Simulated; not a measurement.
# An interface of Si2Ni on Si, part 2 of 4

This session takes Si and sets out to strain Si2Ni to the base's plane, then build the interface, and read its line-up and energy.

DFT PBE, scalar-relativistic, plane waves, PAW.

## (5) Relaxing the stack

input.yaml reads:

```yaml
crystal:
  lattice:
    - [3.8679403904, 0.0, 0.0]
    - [-1.9339701952, 3.3497346384, 0.0]
    - [0.0, 0.0, 16.3518634825]
  atoms:
    - { symbol: Si, position: [0.3333333333, 0.6666666667, 0.0305775547] }
    - { symbol: Si, position: [0.0, 1.0, 0.0788619614] }
    - { symbol: Si, position: [0.0, 1.0, 0.2237151813] }
    - { symbol: Si, position: [-0.3333333333, 1.3333333333, 0.271999588] }
    - { symbol: Si, position: [-0.3333333333, 1.3333333333, 0.416852808] }
    - { symbol: Si, position: [-0.6666666667, 1.6666666667, 0.4651372146] }
    - { symbol: Si, position: [-0.6666666667, 1.6666666667, 0.604570864] }
    - { symbol: Ni, position: [-1.0000744094, 1.0000744094, 0.6520892873] }
    - { symbol: Si, position: [-0.3334821522, 1.3334821522, 0.6996077106] }
    - { symbol: Si, position: [-1.0012154499, 2.0012154499, 0.7961070587] }
    - { symbol: Ni, position: [-1.3346231927, 1.3346231927, 0.843625482] }
    - { symbol: Si, position: [-0.6680309354, 1.6680309354, 0.8911439053] }
basis:
  ecutwfc: 420
kpoints:
  mp_grid: { grid: [9, 9, 2] }
hamiltonian:
  xc: pbe
scf:
  occupations: { method: gaussian, width: 0.1 }
output:
  forces: true
  stress: true
  eigenvalues: true
  populations: true
  write_density: true
  write_potential: true
  elf: true
  volumetric_format: npy
relax:
  adjacent_minimum: "off"
  f_tol: 0.02
  max_steps: 70
  cell: { fix: [a, b, gamma, alpha, beta], stress_tol: 0.15 }
```

The run is started by

```bash
$ dft run input.yaml --threads 4 --pin off --max-ram 8192MiB --backend cpu --events-out ev --progress --plain --runs-dir out
```

Log:

```text
Warning: RAYON_NUM_THREADS=4 ignored (pool sized by the plan → 4); use --threads N
Engine: dft, aarch64-unknown-linux-gnu
Pseudopotentials: kind: paw
Pseudopotential: Si, paw, valence charge 4, recommended cutoff 420 eV (normal), Si.paw
Pseudopotential: Ni, paw, valence charge 18, recommended cutoff 420 eV (normal), Ni.paw
Functional definition: PBE
  parameter kappa = 0.804
  parameter beta = 0.06672455060314922
  exchange = pbe_x(kappa = kappa, mu = beta*pi^2/3)
  correlation = pbe_c(beta = beta)
Crystal: 12 atoms, lattice volume = 211.864 Å³
Basis set: ecut = 420 eV, 4171 PW (Γ), exchange–correlation on 54×54×240 points (8 copies of the dense FFT grid, shifted against one another)
Bands: 50, of which v1, the nominal top of the filled ones, is band 38 counted from 1 (37 counted from 0)
Symmetry: 2 space group operations
Space group: Cm (ITA 8), of the structure as read, at distance tolerance 6.0e-5 Å
k-points: 50 of 162 (time reversal used)
Non-local potential: Si, projectors of the file, l = 0: 2, l = 1: 2, l = 2: 2
Non-local potential: Ni, projectors of the file, l = 0: 3, l = 1: 2, l = 2: 3, l = 3: 1
PAW form: soft (Blöchl's): semilocal exchange-correlation on the pseudo side does not see the compensation charge
PAW one-centre angular grid: Si, 110 points (default); XC on 64 Gauss nodes
PAW one-centre angular grid: Ni, 590 points (default); XC on 64 Gauss nodes
Initial density: superposition of atomic densities (neutral atoms: chi_scale 0, normalization atom), corrected by the library's trained network
Initial wavefunctions: pseudopotential atomic-orbital guess
Functional: x = pbe(κ = 0.804, μ = 0.2195149727645171), c = pbe(β = 0.06672455060314922)
SCF iter   1: F=—  HF=-18038.901156 eV  |F-HF|=—  |Δ(HF+E_count)|=         —  Δρ=2.15e-3  dr2=1.02e-1  ethr=1.77e-3  ⟨swp⟩=7.5  Hψ=11501  notcnv=0  defer=17
preconditioner: auto → Kerker (q_TF=auto, 2.300 Å⁻¹)  [metal: Δε(μ)=0.077 eV  Ē_g=7.172 eV  σ=0.100 eV  W_gap=0.38  n_scr=52 (ndim 8)  ℏωp=19.8 eV  f_vac=0.000  D(μ)=1.62/eV (n_scr^D=6)]
SCF iter   2: F=—  HF=-18038.901196 eV  |F-HF|=—  |Δ(HF+E_count)|=   4.03e-5  Δρ=2.21e-3  dr2=8.04e-2  ethr=1.35e-4  ⟨swp⟩=1.1  Hψ=2906  notcnv=0  defer=18
SCF iter   3: F=—  HF=-18038.898666 eV  |F-HF|=—  |Δ(HF+E_count)|=   2.53e-3  Δρ=2.61e-3  dr2=3.31e-2  ethr=1.06e-4  ⟨swp⟩=1.6  Hψ=2423  notcnv=0  defer=18
SCF iter   4: F=—  HF=-18038.895754 eV  |F-HF|=—  |Δ(HF+E_count)|=   2.91e-3  Δρ=1.29e-3  dr2=1.03e-2  ethr=4.35e-5  ⟨swp⟩=1.1  Hψ=2256  notcnv=0  defer=18
SCF iter   5: F=—  HF=-18038.894849 eV  |F-HF|=—  |Δ(HF+E_count)|=   9.05e-4  Δρ=2.77e-4  dr2=2.12e-3  ethr=1.35e-5  ⟨swp⟩=1.4  Hψ=2304  notcnv=0  defer=18
SCF iter   6: F=—  HF=-18038.894698 eV  |F-HF|=—  |Δ(HF+E_count)|=   1.50e-4  Δρ=5.17e-4  dr2=5.53e-4  ethr=2.79e-6  ⟨swp⟩=2.0  Hψ=2596  notcnv=0  defer=18
SCF iter   7: F=—  HF=-18038.894653 eV  |F-HF|=—  |Δ(HF+E_count)|=   4.47e-5  Δρ=1.14e-4  dr2=4.51e-5  ethr=7.28e-7  ⟨swp⟩=1.2  Hψ=2311  notcnv=0  defer=18
SCF iter   8: F=—  HF=-18038.894653 eV  |F-HF|=—  |Δ(HF+E_count)|=   4.84e-7  Δρ=4.60e-5  dr2=9.05e-6  ethr=5.94e-8  ⟨swp⟩=2.2  Hψ=3188  notcnv=0  defer=52
SCF iter   9: F=—  HF=-18038.894652 eV  |F-HF|=—  |Δ(HF+E_count)|=   1.01e-6  Δρ=4.40e-5  dr2=3.23e-6  ethr=1.19e-8  ⟨swp⟩=2.1  Hψ=3144  notcnv=0  defer=52
SCF iter  10: F=—  HF=-18038.894651 eV  |F-HF|=—  |Δ(HF+E_count)|=   4.01e-7  Δρ=7.37e-6  dr2=1.42e-7  ethr=4.24e-9  ⟨swp⟩=2.0  Hψ=2939  notcnv=0  defer=52
SCF iter  11: F=-18038.894651 eV  HF=-18038.894651 eV  |F-HF|=1.57e-8  |Δ(HF+E_count)|=   1.78e-9  Δρ=4.12e-6  dr2=3.18e-8  ethr=1.32e-10  ⟨swp⟩=15.4  Hψ=18433  notcnv=0
SCF 1 converged in 11 iterations: F = -18038.894651 eV  dr2 = 3.18e-8
relax step   1: F+E_penalty+E_count = -18038.89465145 eV  Δ(F+E_penalty+E_count) = +0.000e0 eV  max|allowed force component| = 9.949e-1 eV/Å  Δτ_max = 0.0000 Å  P = -1.586 GPa  Ω = 211.864 Å³  fix = [a, b, alpha, beta, gamma]  reactions: a -2.559, b -2.559 GPa; alpha +0.008, beta -0.008, gamma +1.473 GPa/rad  (11 SCF iters, dr2 threshold 1.00e-7 eV, accepted)
[... from here on, the SCF cycles and remarks between the steps are left out ...]
relax step   2: F+E_penalty+E_count = -18039.09805647 eV  Δ(F+E_penalty+E_count) = -2.034e-1 eV  max|allowed force component| = 5.508e-1 eV/Å  Δτ_max = 0.0633 Å  P = -1.127 GPa  Ω = 211.436 Å³  energy of the carried Pulay correction = +7.573e-5 eV  fix = [a, b, alpha, beta, gamma]  reactions: a -1.666, b -1.666 GPa; alpha +0.003, beta -0.003, gamma +0.958 GPa/rad  (6 SCF iters, dr2 threshold 1.20e-6 eV, accepted)
relax step   3: F+E_penalty+E_count = -18039.21212920 eV  Δ(F+E_penalty+E_count) = -1.141e-1 eV  max|allowed force component| = 1.462e-1 eV/Å  Δτ_max = 0.0933 Å  P = -0.239 GPa  Ω = 210.833 Å³  energy of the carried Pulay correction = +1.824e-4 eV  fix = [a, b, alpha, beta, gamma]  reactions: a -0.312, b -0.312 GPa; alpha -0.006, beta +0.006, gamma +0.184 GPa/rad  (10 SCF iters, dr2 threshold 1.20e-6 eV, accepted)
relax step   4: F+E_penalty+E_count = -18039.21426809 eV  Δ(F+E_penalty+E_count) = -2.139e-3 eV  max|allowed force component| = 1.198e-1 eV/Å  Δτ_max = 0.0225 Å  P = +0.073 GPa  Ω = 210.313 Å³  energy of the carried Pulay correction = +2.747e-4 eV  fix = [a, b, alpha, beta, gamma]  reactions: a -0.035, b -0.035 GPa; alpha -0.004, beta +0.004, gamma +0.023 GPa/rad  (8 SCF iters, dr2 threshold 1.20e-6 eV, accepted)
relax step   5: F+E_penalty+E_count = -18039.21507047 eV  Δ(F+E_penalty+E_count) = -8.024e-4 eV  max|allowed force component| = 9.792e-2 eV/Å  Δτ_max = 0.0097 Å  P = -0.136 GPa  Ω = 210.638 Å³  energy of the carried Pulay correction = +2.171e-4 eV  fix = [a, b, alpha, beta, gamma]  reactions: a -0.119, b -0.119 GPa; alpha -0.003, beta +0.003, gamma +0.070 GPa/rad  (7 SCF iters, dr2 threshold 8.97e-7 eV, accepted)
relax step   6: F+E_penalty+E_count = -18039.21637413 eV  Δ(F+E_penalty+E_count) = -1.304e-3 eV  max|allowed force component| = 2.154e-2 eV/Å  Δτ_max = 0.0100 Å  P = -0.116 GPa  Ω = 210.541 Å³  energy of the carried Pulay correction = +2.343e-4 eV  fix = [a, b, alpha, beta, gamma]  reactions: a -0.181, b -0.181 GPa; alpha -0.002, beta +0.002, gamma +0.105 GPa/rad  (8 SCF iters, dr2 threshold 5.99e-7 eV, accepted)
relax step   7: F+E_penalty+E_count = -18039.21646046 eV  Δ(F+E_penalty+E_count) = -8.633e-5 eV  max|allowed force component| = 1.762e-3 eV/Å  Δτ_max = 0.0022 Å  P = -0.123 GPa  Ω = 210.578 Å³  energy of the carried Pulay correction = +2.277e-4 eV  fix = [a, b, alpha, beta, gamma]  reactions: a -0.183, b -0.183 GPa; alpha -0.001, beta +0.001, gamma +0.106 GPa/rad  (7 SCF iters, dr2 threshold 2.90e-8 eV, accepted)
relax step   8: F+E_penalty+E_count = -18039.21626513 eV  Δ(F+E_penalty+E_count) = +1.953e-4 eV  max|allowed force component| = 1.748e-3 eV/Å  Δτ_max = 0.0000 Å  P = -0.124 GPa  Ω = 210.578 Å³  fix = [a, b, alpha, beta, gamma]  reactions: a -0.183, b -0.183 GPa; alpha -0.001, beta +0.001, gamma +0.106 GPa/rad  stress off target by 6.01e-3 GPa on what of the cell is left free  SCF on the basis re-selected at this cell (its energy is not comparable with the rows above)  (6 SCF iters)
basis re-selected at this cell: Δ(F+E_penalty+E_count) = +1.953e-4 eV, ΔP = -0.001 GPa vs the last step (what re-selecting the basis moved, of the pressure what is left beyond the Pulay correction that the steps carried, after the strain that the cell walked since its last selection, with what the two solves' SCF thresholds leave and, on support functions, any second-order correction that the steps lacked; it is no measure of the basis error at this ecutwfc). This SCF's stress stands 6.01e-3 GPa from its target on what of the cell is left free (relax.cell.stress_tol is 1.50e-1 GPa) and its largest allowed force component is 1.75e-3 eV/Å (relax.f_tol is 2.00e-2 eV/Å): within both
SCF converged after 6 iterations
Free energy (F): -18039.216265 eV
Harris-Foulkes:  -18039.216265 eV  (|F-HF|=2.51e-10)
Internal energy: -18039.208522 eV  (E = F + TS)
E sigma→0 (E₀):  -18039.212394 eV
Entropy (-TS):   -0.007743 eV (-0.645 meV/atom)
Fermi energy:    8.258951 eV
--- Per-component energies (eV) ---
  E_band       = -843.440133
  E_kinetic    = 978.753242
  E_local      = -21208.388812  (includes V_loc(G=0)·N_el)
  E_nonlocal   = 1519.018173
  E_hartree    = 9814.805972
  E_xc         = -726.132394
  E_vxc        = -692.677035  (∫ρ·V_xc dr)
  E_paw        = -8383.588659  (= ΣΔE_a)
  E_vpaw       = -1069.761360  (= ΣTr[D̂ρ^β])
  E_aug_tail   = 0.001031  (compensation charges beyond the density's cutoff)
  E_ewald      = -33.677075
  E_smearing   = -0.007743  (= −TS)
  E_closure    = 0.000000  (closes the sum)
  Σ components = -18039.216265   (vs F -18039.216265, Δ=0.00e0)
--- Forces (eV/Å), atoms counted from 1 ---
  atom   1  Si     0.00000489    -0.00000282    -0.00018589
  atom   2  Si    -0.00000884     0.00000510    -0.00095317
  atom   3  Si     0.00001221    -0.00000705    -0.00013097
  atom   4  Si    -0.00003555     0.00002053     0.00011899
  atom   5  Si     0.00002113    -0.00001220     0.00095581
  atom   6  Si     0.00005047    -0.00002914     0.00018004
  atom   7  Si    -0.00009320     0.00005381    -0.00172690
  atom   8  Ni    -0.00011395     0.00006579     0.00112439
  atom   9  Si    -0.00018525     0.00010695     0.00020905
  atom  10  Si     0.00019104    -0.00011030    -0.00021689
  atom  11  Ni     0.00014300    -0.00008256    -0.00112445
  atom  12  Si     0.00001376    -0.00000794     0.00174788
  max |Σ_I F_I| component: 2.12e-6 eV/Å
--- Stress (GPa, compression-positive) ---
       -0.183188      -0.000110      -0.001766
       -0.000110      -0.183316       0.001020
       -0.001766       0.001020      -0.006010
  P = ⅓ Tr σ = -0.1242 GPa (-1.242 kbar)
--- Band table (eV; the first three rows and the last of 50) ---
  k-point 0: bands = ["-95.6827", "-95.6827", "-56.1778", "-56.1777", "-56.1775", "-56.1775", "-55.8996", "-55.8985", "-4.5571", "-3.5832", "-3.4806", "-2.5238", "-2.1327", "0.7962", "1.4358", "3.5795", "3.5803", "3.6331", "3.7511", "3.7516", "3.9416", "5.5012", "5.5018", "5.6965", "5.6969", "5.8565", "6.1774", "6.9252", "6.9254", "7.2688", "7.2689", "7.6891", "7.6892", "8.1840", "8.4320", "8.4326", "9.2464", "9.5500", "9.5505", "9.6186", "9.6742", "10.2753", "10.2753", "10.3149", "10.3976", "10.5415", "10.7631", "10.7639", "10.9493", "10.9495"]
[... 3 lines left out ...]
--- Relaxed structure (7 steps of the walk, 7 accepted, 1 SCFs on fresh bases) ---
  F+E_penalty+E_count = -18039.21626513 eV   max|allowed force component| = 1.748e-3 eV/Å   (the final SCF, on the basis selected at the relaxed cell)
  cell:  # Å, volume = 210.5781 Å³
    - [3.8679403903955403, -2.574728292094693e-12, -4.515186401021059e-81]
    - [-1.9339701952, 3.34973463840515, -5.185758801655443e-82]
    - [-1.908812033683426e-80, -1.3551980294542399e-80, 16.252607005645146]
  atoms:
    - { symbol: Si, position: [0.3329693286141122, 0.6670306713858876, 0.029661055204424146] }
    - { symbol: Si, position: [-0.00036137575919337195, 1.000361375759193, 0.07781737539673236] }
    - { symbol: Si, position: [-0.00034197930029600254, 1.000341979300296, 0.22360849490341925] }
    - { symbol: Si, position: [-0.3336722685851834, 1.3336722685851832, 0.27210639321508034] }
    - { symbol: Si, position: [-0.33366079101872725, 1.3336607910187268, 0.41789745147223323] }
    - { symbol: Si, position: [-0.6669917359342944, 1.6669917359342943, 0.46605371353145186] }
    - { symbol: Si, position: [-0.666931619871928, 1.6669316198719277, 0.610877685476711] }
    - { symbol: Ni, position: [-1.0002585074769772, 1.000258507476977, 0.6610491963056179] }
    - { symbol: Si, position: [-0.3335927996964878, 1.3335927996964878, 0.6909577529978532] }
    - { symbol: Si, position: [-1.0004187703072631, 2.0004187703072622, 0.8047570027920592] }
    - { symbol: Ni, position: [-1.3337533701455233, 1.3337533701455242, 0.8346655084752181] }
    - { symbol: Si, position: [-0.6670789168182383, 1.6670789168182372, 0.8848369861291988] }
--- Löwdin populations: 12 sites ---
  site symbol       q [e]
     0     Si      3.9585
     1     Si      3.9631
     2     Si      3.9592
     3     Si      3.9592
     4     Si      3.9631
     5     Si      3.9585
     6     Si      4.0757
     7     Ni     17.5138
     8     Si      4.0869
     9     Si      4.0869
    10     Ni     17.5138
    11     Si      4.0757
  spilling = 0.011650 (of n_electrons = 76.000000)
```

Run time: 2.3 min. Hardware: 4 threads of Arm Neoverse V1, shared host; peak memory 0.83 GiB.

Relaxation path:

```csv
step,energy from step 1 (eV/cell),largest force component (eV/Å),pressure (GPa),volume (Å³)
1,0.0000,0.9949,-1.59,211.86
2,-0.2034,0.5508,-1.13,211.44
3,-0.3175,0.1462,-0.24,210.83
4,-0.3196,0.1198,0.07,210.31
5,-0.3204,0.0979,-0.14,210.64
6,-0.3217,0.0215,-0.12,210.54
7,-0.3218,0.0018,-0.12,210.58
8,-0.3216,0.0017,-0.12,210.58
```

Step 1 is the start. Step 8 repeats the geometry before it on a plane-wave basis chosen anew for that cell, so its energy need not be comparable with the rows above.

|  | before | after | change |
| --- | --- | --- | --- |
| a (Å) | 3.868 | 3.868 | 0.0 % |
| b (Å) | 3.868 | 3.868 | 0.0 % |
| c (Å) | 16.352 | 16.253 | -0.6 % |
| volume (Å³/atom) | 17.66 | 17.55 | -0.6 % |
| shortest distance (Å) | 2.280 | 2.285 | +0.2 % |
| space group (0.01 Å) | C2/m | P-3m1 | changed |

Plane-averaged electrostatic potential energy of an electron across the stack, counted from the Fermi level:

(z (Å), V (eV)): (0.00, -3.92), (0.27, -7.62), (0.54, -10.14), (1.08, -11.00), (1.35, -8.90), (1.63, -5.75), (1.90, -1.80), (2.17, 0.98), (2.71, 1.11), (2.98, -1.49), (3.25, -5.43), (3.52, -8.67), (3.79, -10.81), (4.33, -10.34), (4.60, -7.97), (4.88, -4.42), (5.15, -0.61), (5.42, 1.45), (5.96, 0.48), (6.23, -2.80), (6.50, -6.68), (6.77, -9.51), (7.04, -11.35), (7.58, -9.58), (7.86, -6.77), (8.13, -2.87), (8.40, 0.53), (8.94, 1.69), (9.21, -0.31), (9.48, -4.07), (9.75, -7.54), (10.02, -10.30), (10.56, -14.92), (10.84, -16.31), (11.11, -15.17), (11.38, -11.00), (11.65, -5.98), (12.19, -1.00), (12.46, -3.00), (12.73, -7.19), (13.00, -12.27), (13.27, -15.79), (13.81, -14.43), (14.09, -12.32), (14.36, -9.59), (14.63, -6.75), (14.90, -3.05), (15.44, 1.90), (15.71, 1.72), (15.98, -0.16)

By site:

```csv
atom,Löwdin electrons
Si1,3.96
Si2,3.96
Si3,3.96
Si4,3.96
Si5,3.96
Si6,3.96
Si7,4.08
Ni8,17.51
Si9,4.09
Si10,4.09
Ni11,17.51
Si12,4.08
```

The Löwdin counts miss 0.89 of the 76 electrons, which the atomic orbitals do not span, so they are no charges.

Density in a lattice plane of the grid's cell (edges 3.87 and 16.25 Å, at 0.000 of the third edge), which holds Si and Ni.

Ten even steps from ' ' (0.02 e/Å³) to '@' (43.13 e/Å³):
```
            
            
            
            
            
            
@@          
            
            
            
            
            
            
            
            
            
            
            
            
            
```
Columns run along the first of these edges and rows up along the second, over one cell in 6 and 20 even steps from the bottom left corner. Atoms in the plane (fractional): Si at (1.00, 0.08), Si at (1.00, 0.22), Ni at (1.00, 0.66), Si at (1.00, 0.80).

ELF in the same plane.

Values, 12 rows by 6 columns:
```
0.05 0.12 0.39 0.55 0.38 0.12
0.17 0.65 0.52 0.33 0.52 0.64
0.75 0.60 0.33 0.25 0.33 0.61
0.69 0.26 0.50 0.68 0.50 0.27
0.20 0.27 0.42 0.43 0.42 0.27
0.02 0.07 0.40 0.61 0.40 0.07
0.03 0.18 0.74 0.91 0.74 0.18
0.07 0.09 0.23 0.38 0.23 0.09
0.24 0.75 0.82 0.56 0.82 0.75
0.94 0.79 0.25 0.05 0.25 0.79
0.47 0.52 0.71 0.42 0.72 0.51
0.36 0.44 0.45 0.39 0.45 0.44
```
Columns run along the first of these edges and rows up along the second, over one cell in 6 and 12 even steps from the bottom left corner. Atoms in the plane (fractional): Si at (1.00, 0.08), Si at (1.00, 0.22), Ni at (1.00, 0.66), Si at (1.00, 0.80).

Both are smooth fields of the valence electrons: close to the nuclei they are not physical.

The highest ELF values outside the cores: 0.95 on the Si–Si line, 1.2 Å from Si; 0.78 on the Si–Ni line, 0.9 Å from Si.

(Continued in part 3 of 4.)
